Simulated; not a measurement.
# Monolayer Ta2Se: simulated STM, part 2 of 3

Aim: relax monolayer Ta2Se, then simulate its STM images at several biases.

DFT PBE+D3(BJ), scalar-relativistic, plane waves, PAW.

## Step 4: Relaxing the atoms

input.yaml

```yaml
crystal:
  lattice:
    - [3.3586991599, 0.0, 0.0]
    - [0.0, 3.3586991599, 0.0]
    - [0.0, 0.0, 25.2596955008]
  atoms:
    - { symbol: Se, position: [0.0, 0.5, 0.3562988319] }
    - { symbol: Ta, position: [0.5, 0.0, 0.4056558243] }
    - { symbol: Ta, position: [0.0, 0.5, 0.4699341189] }
    - { symbol: Ta, position: [0.5, 0.0, 0.5300658746] }
    - { symbol: Ta, position: [0.0, 0.5, 0.5943441716] }
    - { symbol: Se, position: [0.5, 0.0, 0.6437011681] }
basis:
  ecutwfc: 420.0
  fft_grid_basis: typed
kpoints:
  mp_grid: { grid: [8, 8, 1] }
hamiltonian:
  xc: pbe
  dispersion: d3bj
  pseudopotentials: { kind: paw }
scf:
  occupations: { method: gaussian, width: 0.05 }
output:
  forces: true
  eigenvalues: true
efield:
  axis: 3
  dipole_correction: true
  ramp_width: 0.04
relax:
  adjacent_minimum: "off"
  f_tol: 0.04
  max_steps: 40
```

Command:

```console
dft run input.yaml --threads 1 --pin off --max-ram 2211MiB --backend cpu --events-out ev --progress --plain --runs-dir out
```

The log of the run:

```text
Warning: RAYON_NUM_THREADS=1 ignored (pool sized by the plan → 1); use --threads N
Engine: dft, aarch64-unknown-linux-gnu
Pseudopotentials: kind: paw
Pseudopotential: Se, paw, valence charge 16, recommended cutoff 420 eV (normal), Se.paw
Pseudopotential: Ta, paw, valence charge 13, recommended cutoff 420 eV (normal), Ta.paw
Functional definition: PBE
  parameter kappa = 0.804
  parameter beta = 0.06672455060314922
  exchange = pbe_x(kappa = kappa, mu = beta*pi^2/3)
  correlation = pbe_c(beta = beta)
Crystal: 6 atoms, lattice volume = 284.951 Å³
Basis set: ecut = 420 eV, 5573 PW (Γ), exchange–correlation on 48×48×360 points (8 copies of the dense FFT grid, shifted against one another)
Bands: 51, of which v1, the nominal top of the filled ones, is band 42 counted from 1 (41 counted from 0)
Symmetry: 8 space group operations
k-points: 15 of 64
Non-local potential: Se, projectors of the file, l = 0: 2, l = 1: 2, l = 2: 3, l = 3: 1
Non-local potential: Ta, projectors of the file, l = 0: 3, l = 1: 2, l = 2: 2, l = 3: 1
PAW form: soft (Blöchl's): semilocal exchange-correlation on the pseudo side does not see the compensation charge
PAW one-centre angular grid: Se, 590 points (default); XC on 64 Gauss nodes
PAW one-centre angular grid: Ta, 590 points (default); XC on 64 Gauss nodes
Initial density: superposition of atomic densities (neutral atoms: chi_scale 0, normalization atom), corrected by the library's trained network
Initial wavefunctions: pseudopotential atomic-orbital guess
Functional: x = pbe(κ = 0.804, μ = 0.2195149727645171), c = pbe(β = 0.06672455060314922)
SCF iter   1: F=—  HF=-50672.602408 eV  |F-HF|=—  |Δ(HF+E_count)|=         —  Δρ=3.79e-3  dr2=7.15e-2  ethr=1.77e-3  p=-0.000 e·Å  D=-8.75e-9 V/Å  ΔV_dip=0.00 eV  dr2_dipole=5.11e-7  V_vac-E_F(+/−)=4.02/4.02 eV  ⟨swp⟩=8.5  Hψ=3438  notcnv=0  defer=2
efield: sawtooth ramp at fractional position 0.9800 (placed from the atoms, in the widest stretch of the axis that holds none; the zero of the levels goes with the place), width 0.0400; the density the first Hamiltonian is built on has a dipole p = -0.000 e·Å; the dipole correction subtracts the counter field D = -8.75e-9 V/Å, which shifts the + side's vacuum level by +0.00 eV against the − side's; the planar-averaged density in the ramp window peaks in size at 1.0e-5 e/Å³
preconditioner: auto → LDOS  [metal: Δε(μ)=0.019 eV  Ē_g=6.762 eV  σ=0.050 eV  W_gap=0.21  n_scr=52 (ndim 8)  ℏωp=12.4 eV  f_vac=0.586  D(μ)=6.32/eV (n_scr^D=36)  β→1.0]
SCF iter   2: F=—  HF=-50672.597573 eV  |F-HF|=—  |Δ(HF+E_count)|=   4.84e-3  Δρ=1.69e-3  dr2=2.50e-2  ethr=8.51e-5  p=-0.000 e·Å  D=-1.74e-5 V/Å  ΔV_dip=0.00 eV  dr2_dipole=2.01e-8  V_vac-E_F(+/−)=3.80/3.80 eV  ⟨swp⟩=3.5  Hψ=1709  notcnv=0  defer=36
SCF iter   3: F=—  HF=-50672.593385 eV  |F-HF|=—  |Δ(HF+E_count)|=   4.19e-3  Δρ=5.92e-4  dr2=6.83e-3  ethr=2.98e-5  p=-0.000 e·Å  D=-5.07e-6 V/Å  ΔV_dip=0.00 eV  dr2_dipole=8.94e-9  V_vac-E_F(+/−)=3.76/3.76 eV  ⟨swp⟩=2.0  Hψ=1152  notcnv=0  defer=36
SCF iter   4: F=—  HF=-50672.592763 eV  |F-HF|=—  |Δ(HF+E_count)|=   6.22e-4  Δρ=2.76e-4  dr2=3.45e-4  ethr=8.13e-6  p=-0.000 e·Å  D=-3.26e-6 V/Å  ΔV_dip=0.00 eV  dr2_dipole=4.17e-10  V_vac-E_F(+/−)=3.71/3.71 eV  ⟨swp⟩=2.0  Hψ=888  notcnv=0  defer=36
SCF iter   5: F=—  HF=-50672.592683 eV  |F-HF|=—  |Δ(HF+E_count)|=   8.01e-5  Δρ=6.93e-5  dr2=1.03e-4  ethr=4.11e-7  p=-0.000 e·Å  D=-2.38e-6 V/Å  ΔV_dip=0.00 eV  dr2_dipole=7.52e-10  V_vac-E_F(+/−)=3.69/3.69 eV  ⟨swp⟩=2.3  Hψ=1239  notcnv=0  defer=36
SCF iter   6: F=-50672.592679 eV  HF=-50672.592680 eV  |F-HF|=5.69e-7  |Δ(HF+E_count)|=   3.44e-6  Δρ=2.35e-5  dr2=3.04e-6  ethr=4.76e-8  p=-0.000 e·Å  D=-7.94e-7 V/Å  ΔV_dip=0.00 eV  dr2_dipole=4.74e-10  V_vac-E_F(+/−)=3.68/3.68 eV  ⟨swp⟩=12.4  Hψ=4008  notcnv=0
SCF 1 converged in 6 iterations: F = -50672.592679 eV  dr2 = 3.04e-6
relax step   1: F+E_penalty+E_count = -50672.59267932 eV  Δ(F+E_penalty+E_count) = +0.000e0 eV  max|allowed force component| = 6.150e-2 eV/Å  Δτ_max = 0.0000 Å  (6 SCF iters, dr2 threshold 4.00e-5 eV, accepted)
Initial density: handed on by an earlier stage of this run
Initial wavefunctions: those handed on with the density
iter 1 solved again at ethr=4.03e-5 eV; its pass at ethr=3.10e-3 eV (dr2=3.39e-2 eV) is discarded
SCF iter   1: F=—  HF=-50672.590920 eV  |F-HF|=—  |Δ(HF+E_count)|=         —  Δρ=1.60e-3  dr2=3.29e-2  ethr=4.03e-5  p=-0.000 e·Å  D=-7.94e-7 V/Å  ΔV_dip=0.00 eV  dr2_dipole=3.45e-9  V_vac-E_F(+/−)=3.69/3.69 eV  ⟨swp⟩=2.0  Hψ=2156  notcnv=0  defer=38
efield: sawtooth ramp at fractional position 0.9800 (handed on by an earlier solve), width 0.0400; the density the first Hamiltonian is built on has a dipole p = -0.000 e·Å; the dipole correction subtracts the counter field D = -7.94e-7 V/Å, which shifts the + side's vacuum level by +0.00 eV against the − side's; the planar-averaged density in the ramp window peaks in size at 1.1e-5 e/Å³
preconditioner: auto → LDOS  [metal: Δε(μ)=0.027 eV  Ē_g=6.785 eV  σ=0.050 eV  W_gap=0.29  n_scr=52 (ndim 8)  ℏωp=12.4 eV  f_vac=0.591  D(μ)=6.31/eV (n_scr^D=36)  β→1.0]
SCF iter   2: F=—  HF=-50672.588727 eV  |F-HF|=—  |Δ(HF+E_count)|=   2.19e-3  Δρ=8.21e-4  dr2=5.59e-3  ethr=3.92e-5  p=-0.000 e·Å  D=-8.79e-7 V/Å  ΔV_dip=0.00 eV  dr2_dipole=4.73e-10  V_vac-E_F(+/−)=3.68/3.68 eV  ⟨swp⟩=2.0  Hψ=956  notcnv=0  defer=38
SCF iter   3: F=—  HF=-50672.588429 eV  |F-HF|=—  |Δ(HF+E_count)|=   2.98e-4  Δρ=4.22e-4  dr2=2.73e-3  ethr=6.65e-6  p=-0.000 e·Å  D=-3.75e-7 V/Å  ΔV_dip=0.00 eV  dr2_dipole=3.23e-10  V_vac-E_F(+/−)=3.68/3.68 eV  ⟨swp⟩=2.4  Hψ=1089  notcnv=0  defer=38
SCF iter   4: F=—  HF=-50672.588262 eV  |F-HF|=—  |Δ(HF+E_count)|=   1.68e-4  Δρ=1.54e-4  dr2=3.20e-4  ethr=3.25e-6  p=-0.000 e·Å  D=-1.57e-7 V/Å  ΔV_dip=0.00 eV  dr2_dipole=1.55e-10  V_vac-E_F(+/−)=3.68/3.68 eV  ⟨swp⟩=2.0  Hψ=842  notcnv=0  defer=38
SCF iter   5: F=—  HF=-50672.588242 eV  |F-HF|=—  |Δ(HF+E_count)|=   1.97e-5  Δρ=4.72e-5  dr2=2.72e-5  ethr=3.81e-7  p=0.000 e·Å  D=1.08e-7 V/Å  ΔV_dip=-0.00 eV  dr2_dipole=2.65e-11  V_vac-E_F(+/−)=3.68/3.68 eV  ⟨swp⟩=1.9  Hψ=883  notcnv=0  defer=38
SCF iter   6: F=—  HF=-50672.588305 eV  |F-HF|=—  |Δ(HF+E_count)|=   6.31e-5  Δρ=1.12e-5  dr2=7.86e-7  ethr=3.23e-8  p=0.000 e·Å  D=1.56e-7 V/Å  ΔV_dip=-0.00 eV  dr2_dipole=2.78e-13  V_vac-E_F(+/−)=3.68/3.68 eV  ⟨swp⟩=2.0  Hψ=1018  notcnv=0  defer=38
iter 7 did not close the SCF: its close was put off until two iterations running show no level that it waits for move by more than its bar (scf_convergence_deferred on its scf_iter line)
SCF iter   7: F=-50672.588306 eV  HF=-50672.588306 eV  |F-HF|=1.05e-9  |Δ(HF+E_count)|=   4.44e-7  Δρ=2.56e-6  dr2=7.92e-8  ethr=1.19e-10  p=0.000 e·Å  D=1.93e-7 V/Å  ΔV_dip=-0.00 eV  dr2_dipole=1.24e-12  V_vac-E_F(+/−)=3.68/3.68 eV  ⟨swp⟩=14.3  Hψ=3956  notcnv=0
iter 8 did not close the SCF: its close was put off until two iterations running show no level that it waits for move by more than its bar (scf_convergence_deferred on its scf_iter line)
SCF iter   8: F=-50672.588306 eV  HF=-50672.588306 eV  |F-HF|=8.25e-9  |Δ(HF+E_count)|=   4.90e-8  Δρ=7.93e-7  dr2=6.36e-9  ethr=9.43e-11  p=0.000 e·Å  D=2.05e-7 V/Å  ΔV_dip=-0.00 eV  dr2_dipole=1.21e-13  V_vac-E_F(+/−)=3.68/3.68 eV  ⟨swp⟩=3.6  Hψ=2606  notcnv=0
SCF iter   9: F=-50672.588306 eV  HF=-50672.588306 eV  |F-HF|=3.38e-9  |Δ(HF+E_count)|=   9.16e-9  Δρ=2.37e-7  dr2=3.53e-10  ethr=7.57e-12  p=0.000 e·Å  D=2.18e-7 V/Å  ΔV_dip=-0.00 eV  dr2_dipole=1.29e-14  V_vac-E_F(+/−)=3.68/3.68 eV  ⟨swp⟩=2.6  Hψ=2272  notcnv=0
SCF 2 converged in 9 iterations: F = -50672.588306 eV  dr2 = 3.53e-10
relax step   2: F+E_penalty+E_count = -50672.58830584 eV  Δ(F+E_penalty+E_count) = +4.373e-3 eV  max|allowed force component| = 2.154e-1 eV/Å  Δτ_max = 0.0264 Å  (9 SCF iters, rejected (line search))
SCF iter   1: F=—  HF=-50672.594843 eV  |F-HF|=—  |Δ(HF+E_count)|=         —  Δρ=1.34e-3  dr2=2.37e-2  ethr=2.87e-4  p=0.000 e·Å  D=2.18e-7 V/Å  ΔV_dip=-0.00 eV  dr2_dipole=7.38e-10  V_vac-E_F(+/−)=3.68/3.68 eV  ⟨swp⟩=3.1  Hψ=1380  notcnv=0  defer=36
efield: sawtooth ramp at fractional position 0.9800 (handed on by an earlier solve), width 0.0400; the density the first Hamiltonian is built on has a dipole p = 0.000 e·Å; the dipole correction subtracts the counter field D = 2.18e-7 V/Å, which shifts the + side's vacuum level by -0.00 eV against the − side's; the planar-averaged density in the ramp window peaks in size at 7.6e-6 e/Å³
preconditioner: auto → LDOS  [metal: Δε(μ)=0.027 eV  Ē_g=6.782 eV  σ=0.050 eV  W_gap=0.29  n_scr=52 (ndim 8)  ℏωp=12.4 eV  f_vac=0.589  D(μ)=6.29/eV (n_scr^D=36)  β→1.0]
SCF iter   2: F=—  HF=-50672.593279 eV  |F-HF|=—  |Δ(HF+E_count)|=   1.56e-3  Δρ=6.80e-4  dr2=4.04e-3  ethr=2.82e-5  p=0.000 e·Å  D=2.51e-7 V/Å  ΔV_dip=-0.00 eV  dr2_dipole=2.01e-10  V_vac-E_F(+/−)=3.69/3.69 eV  ⟨swp⟩=2.0  Hψ=1018  notcnv=0  defer=36
SCF iter   3: F=—  HF=-50672.593023 eV  |F-HF|=—  |Δ(HF+E_count)|=   2.57e-4  Δρ=3.49e-4  dr2=1.89e-3  ethr=4.81e-6  p=-0.000 e·Å  D=-2.30e-7 V/Å  ΔV_dip=0.00 eV  dr2_dipole=1.33e-10  V_vac-E_F(+/−)=3.68/3.68 eV  ⟨swp⟩=2.2  Hψ=1069  notcnv=0  defer=36
SCF iter   4: F=—  HF=-50672.592904 eV  |F-HF|=—  |Δ(HF+E_count)|=   1.18e-4  Δρ=1.24e-4  dr2=2.20e-4  ethr=2.25e-6  p=-0.000 e·Å  D=-9.06e-8 V/Å  ΔV_dip=0.00 eV  dr2_dipole=1.42e-11  V_vac-E_F(+/−)=3.68/3.68 eV  ⟨swp⟩=2.0  Hψ=847  notcnv=0  defer=36
SCF iter   5: F=—  HF=-50672.592890 eV  |F-HF|=—  |Δ(HF+E_count)|=   1.40e-5  Δρ=3.61e-5  dr2=1.74e-5  ethr=2.62e-7  p=-0.000 e·Å  D=-1.24e-7 V/Å  ΔV_dip=0.00 eV  dr2_dipole=4.11e-12  V_vac-E_F(+/−)=3.68/3.68 eV  ⟨swp⟩=1.9  Hψ=848  notcnv=0  defer=36
SCF iter   6: F=—  HF=-50672.592958 eV  |F-HF|=—  |Δ(HF+E_count)|=   6.80e-5  Δρ=6.92e-6  dr2=2.72e-7  ethr=2.07e-8  p=-0.000 e·Å  D=-1.40e-8 V/Å  ΔV_dip=0.00 eV  dr2_dipole=3.95e-13  V_vac-E_F(+/−)=3.68/3.68 eV  ⟨swp⟩=2.1  Hψ=961  notcnv=0  defer=36
SCF iter   7: F=-50672.592958 eV  HF=-50672.592958 eV  |F-HF|=1.74e-8  |Δ(HF+E_count)|=   2.76e-7  Δρ=1.83e-6  dr2=2.42e-8  ethr=1.19e-10  p=0.000 e·Å  D=1.57e-8 V/Å  ΔV_dip=-0.00 eV  dr2_dipole=2.95e-14  V_vac-E_F(+/−)=3.68/3.68 eV  ⟨swp⟩=13.8  Hψ=3858  notcnv=0
SCF 3 converged in 7 iterations: F = -50672.592958 eV  dr2 = 2.42e-8
relax step   3: F+E_penalty+E_count = -50672.59295849 eV  Δ(F+E_penalty+E_count) = -2.792e-4 eV  max|allowed force component| = 8.019e-3 eV/Å  Δτ_max = 0.0048 Å  (7 SCF iters, accepted)
SCF converged after 7 iterations
Free energy (F): -50672.592958 eV
Harris-Foulkes:  -50672.592958 eV  (|F-HF|=1.74e-8)
Internal energy: -50672.584987 eV  (E = F + TS)
E sigma→0 (E₀):  -50672.588973 eV
Entropy (-TS):   -0.007972 eV (-1.329 meV/atom)
Fermi energy:    4.415937 eV
Dipole field:    D = -0.000000 V/Å  (p = -0.000000 e·Å, saw-weighted, corrected)
Work function:   Φ+ = 3.6807 eV   Φ− = 3.6807 eV
Levels:          The Fermi level and band energies are counted from a zero that moves with the ramp; work functions are not
--- Per-component energies (eV) ---
  E_band       = -2126.889731
  E_kinetic    = 1706.586084
  E_local      = -102259.400528  (includes V_loc(G=0)·N_el)
  E_nonlocal   = -1131.473636
  E_hartree    = 50294.654713
  E_xc         = -1084.945424
  E_vxc        = -1016.165078  (∫ρ·V_xc dr)
  E_paw        = -37410.188069  (= ΣΔE_a)
  E_vpaw       = -15.708368  (= ΣTr[D̂ρ^β])
  E_aug_tail   = -0.000632  (compensation charges beyond the density's cutoff)
  E_efield     = 0.000000  (sawtooth field / dipole correction)
  E_vefield    = -0.000000  (∫n·V_field dr)
  E_ewald      = 39214.957719
  E_disp       = -2.775214  (pairwise vdW)
  E_smearing   = -0.007972  (= −TS)
  E_closure    = -0.000000  (closes the sum)
  Σ components = -50672.592958   (vs F -50672.592958, Δ=0.00e0)
--- Forces (eV/Å), atoms counted from 1 ---
  atom   1  Se    -0.00000000    -0.00000000    -0.00013855
  atom   2  Ta     0.00000000     0.00000000     0.00152380
  atom   3  Ta    -0.00000000    -0.00000000    -0.00799590
  atom   4  Ta     0.00000000     0.00000000     0.00801946
  atom   5  Ta    -0.00000000     0.00000000    -0.00154136
  atom   6  Se     0.00000000     0.00000000     0.00013313
  max |Σ_I F_I| component: 5.85e-7 eV/Å
--- Band table (eV; the first three rows and the last of 15) ---
  k-point 0: bands = ["-63.9111", "-63.9101", "-63.0568", "-62.9374", "-44.3684", "-44.3684", "-44.3627", "-44.3627", "-44.3627", "-44.3627", "-44.3505", "-44.3505", "-44.3468", "-44.3468", "-30.4844", "-30.4844", "-30.4609", "-30.4609", "-30.4372", "-30.3833", "-29.8367", "-29.6523", "-29.6523", "-29.4086", "-29.1703", "-29.1703", "-10.8234", "-10.7959", "-3.0827", "-1.9582", "-0.7406", "0.1772", "0.3538", "1.1881", "1.7281", "1.7281", "1.7377", "1.7377", "3.2839", "4.2914", "4.6226", "4.6226", "4.8506", "4.8506", "5.1891", "5.2345", "5.6110", "6.5476", "6.7764", "6.9891", "6.9950"]
  k-point 1: bands = ["-63.9098", "-63.9089", "-63.0518", "-62.9414", "-44.3683", "-44.3683", "-44.3628", "-44.3628", "-44.3627", "-44.3627", "-44.3507", "-44.3507", "-44.3464", "-44.3464", "-30.5121", "-30.5084", "-30.4737", "-30.4540", "-30.4498", "-30.3827", "-29.8228", "-29.6922", "-29.6396", "-29.3702", "-29.1922", "-29.1908", "-10.6897", "-10.6665", "-2.8699", "-1.8108", "-0.5826", "-0.0033", "0.3766", "0.5044", "1.4365", "1.5916", "1.6217", "1.9326", "3.5309", "4.0557", "4.1322", "4.4207", "4.5591", "4.7301", "5.0869", "5.5124", "6.1593", "6.1851", "6.7243", "6.8855", "7.1628"]
  k-point 2: bands = ["-63.9066", "-63.9060", "-63.0377", "-62.9531", "-44.3679", "-44.3679", "-44.3630", "-44.3630", "-44.3626", "-44.3626", "-44.3511", "-44.3511", "-44.3455", "-44.3455", "-30.6078", "-30.5817", "-30.4786", "-30.4481", "-30.4369", "-30.3898", "-29.8066", "-29.7483", "-29.6005", "-29.3139", "-29.2539", "-29.2299", "-10.3423", "-10.3284", "-2.3981", "-1.7576", "-0.7576", "-0.7481", "-0.1896", "0.6651", "1.2174", "1.3469", "1.8652", "2.4182", "3.1340", "3.3108", "4.1613", "4.1620", "4.5846", "4.8355", "5.1490", "5.2090", "5.4120", "6.4292", "7.0912", "7.5710", "7.7463"]
  k-point 14: bands = ["-63.8957", "-63.8957", "-62.9875", "-62.9875", "-44.3665", "-44.3665", "-44.3636", "-44.3636", "-44.3636", "-44.3636", "-44.3523", "-44.3523", "-44.3417", "-44.3417", "-30.7038", "-30.7038", "-30.6499", "-30.6499", "-30.3358", "-30.3358", "-29.8536", "-29.8536", "-29.6270", "-29.6270", "-29.2009", "-29.2009", "-9.3509", "-9.3509", "-1.4963", "-1.4963", "-1.4899", "-1.4899", "-0.5596", "-0.5596", "1.1129", "1.1129", "2.4190", "2.4190", "2.5231", "2.5231", "4.0521", "4.0521", "5.6412", "5.6412", "7.3502", "7.3502", "7.4656", "7.4656", "7.7901", "7.7901", "8.4181"]
--- Relaxed structure (3 steps of the walk, 2 accepted, 0 SCFs on fresh bases) ---
  F+E_penalty+E_count = -50672.59295849 eV   max|allowed force component| = 8.019e-3 eV/Å
  atoms:
    - { symbol: Se, position: [4.2047512466394866e-20, 0.49999999999999994, 0.3563276082047541] }
    - { symbol: Ta, position: [0.49999999999999994, 6.286664028879306e-35, 0.4058461507682665] }
    - { symbol: Ta, position: [6.364165530444517e-20, 0.49999999999999994, 0.469977673715985] }
    - { symbol: Ta, position: [0.49999999999999994, -5.181644698387457e-35, 0.5300222703937931] }
    - { symbol: Ta, position: [-2.7805231893808886e-19, 0.49999999999999994, 0.5941538792902288] }
    - { symbol: Se, position: [0.49999999999999994, -5.181644698387457e-35, 0.6436724070269724] }
```

It took 1.9 min on 1 thread of Arm Neoverse N1, shared host; peak memory 0.52 GiB.

Relaxation path:

```
step  energy from step 1 (eV/cell)  largest force component (eV/Å)
   1                        0.0000                          0.0615
   2                        0.0044                          0.2154
   3                       -0.0003                          0.0080
```

Step 1 is the start. Step 2 was tried and not accepted.

From the log: work function 3.68 eV.

(Part 2 of 3 ends here.)
